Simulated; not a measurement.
**BaSrZr2O6: bonding charge in real space**

Aim: see in BaSrZr2O6 how the density differs from that of free atoms, which states sit where, how the functional moves the density, how the density follows a moved atom and where a hole goes. The geometry is as listed and is not relaxed.

Method: DFT PBE, scalar-relativistic, plane waves, PAW.

### 1 The structure to begin with

Symmetry: P4/mmm, No. 123, tetragonal system. Conventional cell: a = 4.226 Å, b = 4.226 Å, c = 8.452 Å, α = 90.00°, β = 90.00°, γ = 90.00°. Ba (site symmetry 4/mmm) is surrounded by 12 O at 2.99 to 3.02 Å. Sr (site symmetry 4/mmm) is surrounded by 12 O at 2.95 to 2.99 Å. Around Zr (site symmetry 4mm) lie 6 O at 2.09 to 2.14 Å. O (site symmetry 2mm) is surrounded by 2 Zr at 2.11 Å and 2 Sr at 2.95 Å and 2 Ba at 3.02 Å. O (site symmetry 4/mmm) has 2 Zr at 2.09 Å and 4 Sr at 2.99 Å as nearest neighbours. O (site symmetry 4/mmm) has 2 Zr at 2.14 Å and 4 Ba at 2.99 Å as nearest neighbours.

Coordinates:

```cif
data_structure
_symmetry_space_group_name_H-M 'P4/mmm'
_symmetry_Int_Tables_number 123
_cell_length_a 4.2264
_cell_length_b 4.2264
_cell_length_c 8.4520
_cell_angle_alpha 90.000
_cell_angle_beta 90.000
_cell_angle_gamma 90.000
_cell_volume 150.97
loop_
_atom_site_label
_atom_site_type_symbol
_atom_site_symmetry_multiplicity
_atom_site_Wyckoff_symbol
_atom_site_fract_x
_atom_site_fract_y
_atom_site_fract_z
_atom_site_occupancy
Ba1 Ba 1 c 0.50000 0.50000 0.00000 1
Sr1 Sr 1 d 0.50000 0.50000 0.50000 1
Zr1 Zr 2 g 0.00000 0.00000 0.74690 1
O1 O 4 i 0.50000 0.00000 0.74437 1
O2 O 1 b 0.00000 0.00000 0.50000 1
O3 O 1 a 0.00000 0.00000 0.00000 1
```

The structure comes from the Materials Project (structure only).

### 2 Self-consistent density

File input.yaml:

```yaml
crystal:
  lattice:
    - [4.22640983, 0.0, 0.0]
    - [0.0, 4.22640983, 0.0]
    - [0.0, 0.0, 8.45195179]
  atoms:
    - { symbol: Ba, position: [0.5, 0.5, 0.0] }
    - { symbol: Sr, position: [0.5, 0.5, 0.5] }
    - { symbol: Zr, position: [0.0, 0.0, 0.74689508] }
    - { symbol: Zr, position: [0.0, 0.0, 0.25310492] }
    - { symbol: O, position: [0.5, 0.0, 0.74436961] }
    - { symbol: O, position: [0.5, 0.0, 0.25563039] }
    - { symbol: O, position: [0.0, 0.0, 0.5] }
    - { symbol: O, position: [0.0, 0.0, 0.0] }
    - { symbol: O, position: [0.0, 0.5, 0.74436961] }
    - { symbol: O, position: [0.0, 0.5, 0.25563039] }
basis:
  ecutwfc: 420
  fft_grid_basis: typed
kpoints:
  mp_grid: { grid: [6, 6, 4] }
hamiltonian:
  xc: pbe
  pseudopotentials: { kind: paw }
scf:
  occupations: { method: gaussian, width: 0.05 }
output:
  forces: true
  stress: true
  eigenvalues: true
  bader: true
  write_density: true
  volumetric_format: npy
  elf: true
```

On the command line:

```
dft run input.yaml --threads 2 --pin off --max-ram 4096MiB --backend cpu --events-out ev --progress --plain --runs-dir out
```

Output (excerpt; [...] marks lines left out):

```text
Warning: RAYON_NUM_THREADS=2 ignored (pool sized by the plan → 2); use --threads N
[...]
Pseudopotentials: kind: paw
Pseudopotential: Ba, paw, valence charge 10, recommended cutoff 420 eV (normal), Ba.paw
Pseudopotential: Sr, paw, valence charge 10, recommended cutoff 420 eV (normal), Sr.paw
Pseudopotential: Zr, paw, valence charge 12, recommended cutoff 420 eV (normal), Zr.paw
Pseudopotential: O, paw, valence charge 6, recommended cutoff 420 eV (normal), O.paw
Functional definition: PBE
[...]
Crystal: 10 atoms, lattice volume = 150.973 Å³
Basis set: ecut = 420 eV, 2881 PW (Γ), exchange–correlation on 60×60×120 points (8 copies of the dense FFT grid, shifted against one another)
Bands: 50, of which v1, the nominal top of the filled ones, is band 40 counted from 1 (39 counted from 0)
Symmetry: 16 space group operations
Space group: P4/mmm (ITA 123), of the structure as read, at distance tolerance 5.3e-5 Å
k-points: 30 of 144
[...]
SCF iter   1: F=—  HF=-21283.830757 eV  |F-HF|=—  |Δ(HF+E_count)|=         —  Δρ=9.45e-4  dr2=2.04e-3  ethr=1.77e-3  ⟨swp⟩=11.0  Hψ=7674  notcnv=0  defer=4
[...]
SCF iter   7: F=-21283.834489 eV  HF=-21283.834489 eV  |F-HF|=2.07e-8  |Δ(HF+E_count)|=   2.00e-7  Δρ=5.41e-6  dr2=4.59e-8  ethr=1.25e-10  ⟨swp⟩=12.3  Hψ=7609  notcnv=0
[...]
SCF converged after 7 iterations
Free energy (F): -21283.834489 eV
[...]
E sigma→0 (E₀):  -21283.834489 eV
Fermi energy:    10.534926 eV
[...]
--- Forces (eV/Å), atoms counted from 1 ---
  atom   1  Ba    -0.00000000    -0.00000000    -0.00000000
  atom   2  Sr     0.00000000    -0.00000000    -0.00000000
  atom   3  Zr     0.00000000     0.00000000     0.00059091
  atom   4  Zr    -0.00000000     0.00000000    -0.00059091
  atom   5  O      0.00000000     0.00000000    -0.01931714
  atom   6  O     -0.00000000     0.00000000     0.01931714
  atom   7  O      0.00000000     0.00000000     0.00000000
  atom   8  O     -0.00000000     0.00000000     0.00000000
[...]
--- Stress (GPa, compression-positive) ---
       -2.765411       0.000000       0.000000
        0.000000      -2.765411       0.000000
        0.000000       0.000000      -2.760880
  P = ⅓ Tr σ = -2.7639 GPa (-27.639 kbar)
--- Band table (eV; the first three rows and the last of 30) ---
[...]
--- Bader charges: 10 sites ---
  site symbol  charge [e]  shift [e]
     0     Ba      1.5367     0.0000
     1     Sr      1.6174     0.0000
     2     Zr      2.5507     0.0007
     3     Zr      2.5507     0.0007
     4      O     -1.3764     0.0002
     5      O     -1.3764     0.0002
     6      O     -1.3753     0.0004
     7      O     -1.3747     0.0001
     8      O     -1.3764     0.0002
     9      O     -1.3764     0.0002
  estimated error of the sums over rays = 3.7e-4 e
```

It took 72 s on 2 threads of Arm Neoverse N1, shared host; peak memory 0.54 GiB.

### 3 Density, ELF and deformation density

Density in a lattice plane of the grid's cell (edges 4.23 and 8.45 Å, at 0.500 of the third edge), which holds Ba and Sr and O.

Values in e/Å³, 12 rows by 6 columns:
```
0.06 0.10 0.78 1.36 0.78 0.10
0.98 0.29 0.10 0.16 0.10 0.29
7.42 1.09 0.07 0.03 0.07 1.09
1.54 0.38 0.07 0.08 0.07 0.38
0.08 0.07 0.58 1.83 0.58 0.07
0.02 0.07 1.84 1.04 1.84 0.07
0.08 0.07 0.58 1.83 0.58 0.07
1.54 0.38 0.07 0.08 0.07 0.38
7.42 1.09 0.07 0.03 0.07 1.09
0.98 0.29 0.10 0.16 0.10 0.29
0.06 0.10 0.78 1.36 0.78 0.10
0.03 0.14 1.40 0.19 1.40 0.14
```
Columns run along the first of these edges and rows up along the second, over one cell in 6 and 12 even steps from the bottom left corner. Atoms in the plane (fractional): Ba at (0.50, 0.00), Sr at (0.50, 0.50), O at (0.00, 0.74), O at (0.00, 0.26).

ELF in the same plane.

Ten even steps from '0' (0.00) to '9' (0.87):
```
001896369810
210389998301
873015651037
898400000489
379610001697
798500000589
886101210168
431059995013
000599699500
000795059700
000599699500
431059995013
886101210168
798500000589
379610001697
898400000489
873015651037
210389998301
001896369810
003991019930
```
Columns run along the first of these edges and rows up along the second, over one cell in 12 and 20 even steps from the bottom left corner. Atoms in the plane (fractional): Ba at (0.50, 0.00), Sr at (0.50, 0.50), O at (0.00, 0.74), O at (0.00, 0.26).

Both are smooth fields of the valence electrons: close to the nuclei they are not physical.

Outside the cores ELF peaks at 0.84 in the shell around O, 0.6 Å from O.

The reference for the deformation density is the superposition of neutral spherical atoms (taken from a run stopped after its first cycle, not shown).

Deformation density: the crystal less neutral atoms. These are valence pseudo-densities (PAW): inside the atomic spheres they are not the true ones.

Deformation density in a lattice plane of the grid's cell (edges 4.23 and 8.45 Å, at 0.500 of the third edge), which holds Ba and Sr and O.

Values in 10⁻³ e/Å³, 12 rows by 6 columns:
```
 -23.09  -20.13    4.73   -7.64    4.73  -20.13
  78.45   33.96  -18.58  -22.94  -18.58   33.96
 -25.13   85.17  -20.77  -38.88  -20.77   85.17
  88.09   46  -25.85  -37.32  -25.85   46.00
 -16.73  -24.04   -6.04    3.95   -6.04  -24.04
 -39  -36.96    6 -116.76    6  -36.96
 -16.73  -24.04   -6.04    3.95   -6.04  -24.04
  88.09   46  -25.85  -37.32  -25.85   46.00
 -25.13   85.17  -20.77  -38.88  -20.77   85.17
  78.45   33.96  -18.58  -22.94  -18.58   33.96
 -23.09  -20.13    4.73   -7.64    4.73  -20.13
 -38.73  -24.32   -7.35  -18.19   -7.35  -24.32
```
Columns run along the first of these edges and rows up along the second, over one cell in 6 and 12 even steps from the bottom left corner. Atoms in the plane (fractional): Ba at (0.50, 0.00), Sr at (0.50, 0.50), O at (0.00, 0.74), O at (0.00, 0.26).

*Where does charge go when the atoms form this crystal?*

O–Zr (2.09 Å): Δρ is +0.06 e/Å³ at the midpoint. O–Sr (2.95 Å): Δρ is −0.02 e/Å³ at the midpoint, so little bond charge builds up halfway. Ba–O (2.99 Å): Δρ is −0.007 e/Å³ at the midpoint, so little bond charge builds up halfway. In all about 0.29 e an atom is rearranged against the free atoms. Bader charges: Ba +1.54, Sr +1.62, Zr +2.55 and O −1.38 e.

*Does the calculation give a gap?*

It is gapped, with a Kohn–Sham gap of 3.2 eV on the k-point mesh.

### 4 Energy-resolved densities and projections

The windows are set from the levels of the base run, in eV from its Fermi level.

input.yaml: that of step 2 with these lines changed.

```diff
@@ -26,9 +26,28 @@
   occupations: { method: gaussian, width: 0.05 }
+  n_extra_bands: 10
 output:
   forces: true
-  stress: true
+  stress: false
   eigenvalues: true
-  bader: true
-  write_density: true
+  bader: false
+  write_density: false
   volumetric_format: npy
-  elf: true
+  band_densities:
+    - { e_range: [-2.2, -1.59] }
+    - { e_range: [1.59, 2.2] }
+    - { e_range: [-5.35, -4.09] }
+    - { e_range: [-4.09, -2.85] }
+    - { e_range: [-5.36, -1.57] }
+    - { e_range: [-12.45, -12.0] }
+    - { e_range: [-18.27, -16.41] }
+  dos:
+    e_range: [-30, 8]
+    de: 0.02
+    method: { smearing: { sigma: 0.03, scheme: gaussian } }
+    projected: { site_lists: { Ba: [Ba], O: [O], Sr: [Sr], Zr: [Zr] } }
+checkpoint:
+  read: start.run
+  write: ck
+  compress: false
+  write_wavefunctions: false
+  write_every: 100000
```

On the command line:

```
dft run input.yaml --threads 2 --pin off --max-ram 4096MiB --backend cpu --events-out ev --progress --plain --runs-dir out
```

Output:

```text
Warning: RAYON_NUM_THREADS=2 ignored (pool sized by the plan → 2); use --threads N
scf.n_extra_bands = 10 over 40 filled bands (N_el = 80.0): the run solves 50 bands
Engine: dft, aarch64-unknown-linux-gnu
[... 6 set-up lines as earlier in the session ...]
  parameter kappa = 0.804
  parameter beta = 0.06672455060314922
  exchange = pbe_x(kappa = kappa, mu = beta*pi^2/3)
  correlation = pbe_c(beta = beta)
Crystal: 10 atoms, lattice volume = 150.973 Å³
Basis set: ecut = 420 eV, 2881 PW (Γ), exchange–correlation on 60×60×120 points (8 copies of the dense FFT grid, shifted against one another)
Bands: 50, of which v1, the nominal top of the filled ones, is band 40 counted from 1 (39 counted from 0)
[... 2 set-up lines as earlier in the session ...]
k-points: 30 of 144
Non-local potential: Ba, projectors of the file, l = 0: 3, l = 1: 2, l = 2: 2, l = 3: 2
Non-local potential: Sr, projectors of the file, l = 0: 3, l = 1: 2, l = 2: 2
Non-local potential: Zr, projectors of the file, l = 0: 3, l = 1: 2, l = 2: 2, l = 3: 2
Non-local potential: O, projectors of the file, l = 0: 2, l = 1: 2, l = 2: 1
PAW form: soft (Blöchl's): semilocal exchange-correlation on the pseudo side does not see the compensation charge
PAW one-centre angular grid: Ba, 194 points (default); XC on 64 Gauss nodes
PAW one-centre angular grid: Sr, 110 points (default); XC on 64 Gauss nodes
PAW one-centre angular grid: Zr, 590 points (default); XC on 64 Gauss nodes
PAW one-centre angular grid: O, 110 points (default); XC on 64 Gauss nodes
Initial density: read from a saved state, or passed on in memory by an earlier SCF of this step, an earlier step, the calling program or the single point that the run made first
Stability of the state it starts from, as read at its close in the unpolarized treatment: not read negative (Ritz values of 1 − χ₀K, real part plus size of imaginary part, from 0.98 to 2.6, by its mixing steps under the symmetry group of the SCF that read it)
Initial wavefunctions: pseudopotential atomic-orbital guess
Functional: x = pbe(κ = 0.804, μ = 0.2195149727645171), c = pbe(β = 0.06672455060314922)
iter 1 solved again at ethr=1.44e-6 eV; its pass at ethr=3.10e-3 eV (dr2=1.15e-3 eV) is discarded
SCF iter   1: F=—  HF=-21283.834491 eV  |F-HF|=—  |Δ(HF+E_count)|=         —  Δρ=6.31e-6  dr2=6.02e-8  ethr=1.44e-6  ⟨swp⟩=3.0  Hψ=11977  notcnv=0
eigensolver tolerance schedule: the retry pair's looser diagonalisation over-reported the residual by 19093.04 of it (diagonalisation noise at an unbounded share of the residual, at the tolerance the schedule requests for it); recorded, not acted on — ethr = c·dr2/N_el stays at c = 1.0e-1
preconditioner: auto → Resta (q_TF=auto, 2.454 Å⁻¹)  ε∞=3.6  [insulator: Δε(μ)=3.203 eV  Ē_g=16.010 eV  σ=0.050 eV  W_gap=1.00  n_scr=38 (ndim 8)  ℏωp=26.0 eV  f_vac=0.002  D(μ)=0.00/eV (n_scr^D=0)  ε∞_Penn≈3.6]
SCF iter   2: F=—  HF=-21283.834489 eV  |F-HF|=—  |Δ(HF+E_count)|=   1.43e-6  Δρ=4.30e-6  dr2=2.24e-8  ethr=7.52e-11  ⟨swp⟩=12.6  Hψ=9486  notcnv=0
SCF iter   3: F=-21283.834489 eV  HF=-21283.834489 eV  |F-HF|=9.02e-9  |Δ(HF+E_count)|=   6.02e-9  Δρ=2.05e-6  dr2=7.27e-9  ethr=2.80e-11  ⟨swp⟩=2.0  Hψ=4410  notcnv=0
SCF 1 converged in 3 iterations: F = -21283.834489 eV  dr2 = 7.27e-9
SCF converged after 3 iterations
Free energy (F): -21283.834489 eV
Harris-Foulkes:  -21283.834489 eV  (|F-HF|=9.02e-9)
Internal energy: -21283.834489 eV  (E = F + TS)
E sigma→0 (E₀):  -21283.834489 eV
Fermi energy:    10.534959 eV
--- Per-component energies (eV) ---
  E_band       = -306.890562
  E_kinetic    = 2133.382196
  E_local      = -4334.989017  (includes V_loc(G=0)·N_el)
  E_nonlocal   = 696.044820
  E_hartree    = 1448.827656
  E_xc         = -1114.176330
  E_vxc        = -1252.989059  (∫ρ·V_xc dr)
  E_paw        = -14772.773788  (= ΣΔE_a)
  E_vpaw       = -446.009030  (= ΣTr[D̂ρ^β])
  E_aug_tail   = 0.014775  (compensation charges beyond the density's cutoff)
  E_ewald      = -5340.164802
  E_smearing   = -0.000000  (= −TS)
  E_closure    = 0.000000  (closes the sum)
  Σ components = -21283.834489   (vs F -21283.834489, Δ=0.00e0)
--- Forces (eV/Å), atoms counted from 1 ---
  atom   1  Ba    -0.00000000    -0.00000000    -0.00000000
  atom   2  Sr     0.00000000    -0.00000000    -0.00000000
  atom   3  Zr     0.00000000     0.00000000     0.00057996
  atom   4  Zr    -0.00000000     0.00000000    -0.00057996
  atom   5  O      0.00000000     0.00000000    -0.01932350
  atom   6  O     -0.00000000     0.00000000     0.01932350
  atom   7  O      0.00000000     0.00000000     0.00000000
  atom   8  O     -0.00000000     0.00000000     0.00000000
  atom   9  O      0.00000000     0.00000000    -0.01932350
  atom  10  O     -0.00000000     0.00000000     0.01932350
  max |Σ_I F_I| component: 1.05e-28 eV/Å
--- Band table (eV; the first three rows and the last of 30) ---
  k-point 0: bands = ["-38.2395", "-38.2368", "-24.5363", "-16.6752", "-16.3723", "-16.3696", "-16.3674", "-16.3674", "-16.3612", "-16.3612", "-7.6992", "-7.4478", "-7.0966", "-7.0961", "-7.0767", "-6.4764", "-6.4764", "-6.2442", "-6.2128", "-1.5777", "-1.5777", "-1.5457", "5.3155", "7.0062", "7.0062", "7.0312", "7.1151", "7.1151", "7.2985", "7.4000", "7.4092", "7.4092", "7.9917", "7.9917", "7.9929", "8.4459", "8.4459", "8.6365", "8.6388", "8.6388", "12.1363", "12.1363", "12.1391", "12.5012", "13.6912", "13.7232", "13.8515", "14.4723", "14.4723", "15.3659"]
  k-point 1: bands = ["-38.2392", "-38.2372", "-24.5363", "-16.6472", "-16.4397", "-16.3665", "-16.3665", "-16.3621", "-16.3621", "-16.3328", "-7.6681", "-7.4441", "-7.0938", "-7.0795", "-7.0145", "-6.4764", "-6.4764", "-6.3939", "-6.1989", "-1.5778", "-1.5778", "-1.5470", "5.6451", "7.0030", "7.0030", "7.0867", "7.1550", "7.2172", "7.2172", "7.4090", "7.4090", "7.4765", "7.8531", "7.8531", "7.8935", "8.2127", "8.4632", "8.4632", "8.5900", "8.5900", "12.1853", "12.4403", "12.4696", "12.4696", "13.8933", "13.9463", "14.0847", "14.0847", "14.1360", "15.1289"]
  k-point 2: bands = ["-38.2384", "-38.2379", "-24.5363", "-16.6037", "-16.4970", "-16.3648", "-16.3648", "-16.3639", "-16.3639", "-16.3216", "-7.6249", "-7.4689", "-7.0885", "-7.0849", "-6.7455", "-6.7125", "-6.4764", "-6.4764", "-6.1870", "-1.5778", "-1.5778", "-1.5483", "6.3576", "6.5013", "7.0107", "7.0107", "7.3097", "7.3097", "7.5028", "7.5492", "7.5492", "7.5728", "7.5728", "7.5735", "7.6651", "7.6834", "8.5136", "8.5136", "8.5148", "8.5148", "12.2958", "12.3154", "13.2510", "13.2510", "13.2581", "13.2581", "14.2204", "14.3694", "14.4604", "14.7720"]
  k-point 29: bands = ["-38.2332", "-38.2327", "-24.5237", "-16.5763", "-16.5763", "-16.5751", "-16.5751", "-16.4861", "-16.4537", "-16.3903", "-6.8358", "-6.8358", "-6.7592", "-6.7431", "-6.5260", "-6.2916", "-6.2916", "-5.9709", "-5.9709", "-1.8877", "-1.8877", "-1.7526", "5.2630", "5.2653", "5.3600", "5.3628", "5.5103", "5.7301", "5.9845", "5.9845", "6.5567", "6.5836", "6.5836", "6.6423", "8.4353", "8.4353", "8.4477", "8.4477", "8.8970", "8.9139", "14.6604", "14.6604", "14.8552", "14.8552", "15.0394", "15.2321", "15.4993", "15.5506", "16.2206", "16.2206"]
--- Band densities, each state counted as filled ---
  window                                       electrons  max residual (eV)  cut levels
  e_range: [-2.2, -1.59]                        4.291667             2.1e-6           0
  e_range: [1.59, 2.2]                          0.722222             1.6e-4           0
  e_range: [-5.35, -4.09]                      10.458333             2.2e-6           0
  e_range: [-4.09, -2.85]                      12.833333             2.3e-6           0
  e_range: [-5.36, -1.57]                      36.000000             2.3e-6           0
  e_range: [-12.45, -12]                        6.000000             1.7e-6           0
  e_range: [-18.27, -16.41]                    18.000000             6.7e-7           0
```

It took 18 s on 2 threads of Arm Neoverse N1, shared host; peak memory 0.53 GiB.

```csv
window (eV from the valence-band maximum),what it holds,electrons a cell,main Löwdin character
−16.7 to −14.8 eV,a separate group of bands (semicore or deep states),18.00,O 2s (55 %) and Sr 4p (35 %)
−10.85 to −10.40 eV,a separate group of bands,6.00,Ba 5p (95 %)
−3.8 to 0.0 eV,the whole upper valence band,36.00,O 2p (85 %) and Zr 4d (10 %)
−3.7 to −2.5 eV,the lower third of the upper valence band,10.46,O 2p (70 %) and Zr 4d (20 %)
−2.5 to −1.2 eV,the middle third of the upper valence band,12.83,O 2p (85 %) and Zr 4d (10 %)
−0.6 to 0.0 eV,the top of the valence band,4.29,O 2p (over 95 %)
+3.2 to +3.8 eV,the bottom of the conduction band,0.72,Zr 4d (95 %)
```

Density of the top of the valence band, scaled to one electron a cell, in a lattice plane of the grid's cell (edges 4.23 and 8.45 Å, at 0.500 of the third edge), which holds Ba and Sr and O.

Ten even steps from '0' (0.02 × 10⁻³ per Å³) to '9' (172.49 × 10⁻³ per Å³):
```
000000000000
000000000000
000000000000
530000000003
971000000017
741000000014
100000000000
000000000000
000000000000
000000000000
000000000000
000000000000
100000000000
741000000014
971000000017
530000000003
000000000000
000000000000
000000000000
000000000000
```
Columns run along the first of these edges and rows up along the second, over one cell in 12 and 20 even steps from the bottom left corner. Atoms in the plane (fractional): Ba at (0.50, 0.00), Sr at (0.50, 0.50), O at (0.00, 0.74), O at (0.00, 0.26).

Projected on a minimal set of atomic orbitals (Löwdin), they are O 2p (over 95 %). In space (atomic cells sized by Bader volumes) the density divides as O about 95 %, Zr little, Ba little and Sr little. It nearly vanishes midway along O–Sr contacts. The states are tightly held on the atoms.

[end of part 1 of 2]
